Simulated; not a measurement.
CaHCl: convergence with k mesh

CaHCl:

```
CELL_PARAMETERS angstrom
3.85100 0.00000 0.00000
0.00000 3.85100 0.00000
0.00000 0.00000 6.86100
ATOMIC_POSITIONS crystal
Ca 0.50288 0.00441 0.85585
Ca 0.99654 0.49444 0.15315
Cl 0.49707 0.00394 0.30747
Cl 0.00280 0.50629 0.69580
H 0.50514 0.49754 0.00261
H 0.99772 0.99650 0.00326
```

The cell isn't the ideal one: atoms moved at random, drawn with an rms of 0.05 Å.

| Quantity | Value |
| --- | --- |
| Program | unnamed code |
| Task | convergence study |
| Functional | r2SCAN |
| Potentials or basis | NC |
| Cutoff | 1260 eV (not typed: the program's choice for these potentials) |
| k mesh | 2 × 2 × 2 |
| Occupations | fermi-dirac, width 0.1 eV |
| Spin | no spin polarisation |

These are the settings of the first run; the series varies k mesh, with any setting tied to it.

Hardware: 2 threads of Arm Neoverse V1, on a shared host.

Task: The values tried are 2 × 2 × 2, 3 × 3 × 2, 4 × 4 × 3, 5 × 5 × 3, 6 × 6 × 4, 8 × 8 × 5, 10 × 10 × 6, 11 × 11 × 7, loosest first. From which on does the pressure stay within 0.1 GPa of the tightest run that finished?

Result: From 3 × 3 × 2 on.

| k mesh | energy less the tightest run, at zero smearing (meV/atom) | pressure (GPa) | largest force (eV/Å) | gap on the mesh (eV) | SCF cycles | CPU time (s) | peak memory (GiB) |
| --- | --- | --- | --- | --- | --- | --- | --- |
| 2 × 2 × 2 | 21.35 | 3.42 | 1.198 | 4.793 | 11 | 34 | 1.1 |
| 3 × 3 × 2 | 1.77 | 3.05 | 1.182 | 4.818 | 11 | 47 | 1 |
| 4 × 4 × 3 | 0.14 | 3.01 | 1.176 | 5.040 | 10 | 94 | 1.1 |
| 5 × 5 × 3 | 0.01 | 3.00 | 1.175 | 5.040 | 10 | 140 | 1.2 |
| 6 × 6 × 4 | 0.00 | 3.00 | 1.175 | 4.820 | 11 | 210 | 1.3 |
| 8 × 8 × 5 | 0.00 | 3.00 | 1.175 | 4.902 | 10 | 510 | 1.7 |
| 10 × 10 × 6 | 0.00 | 3.00 | 1.175 | 4.820 | 11 | 840 | 2.5 |
| 11 × 11 × 7 | 0.00 | 3.00 | 1.175 | 4.862 | 11 | 1200 | 3.2 |

Against the tightest run, the energy stays within 1 meV/atom from 4 × 4 × 3 on; the largest force stays within 0.005 eV/Å from 4 × 4 × 3 on. Not settled before the last step: the gap on the mesh (to 0.01 eV). Meshes of other sizes hit other points, so gaps and Fermi surfaces needn't settle smoothly. The tightest run that finished is the yardstick and may itself not be fully converged.

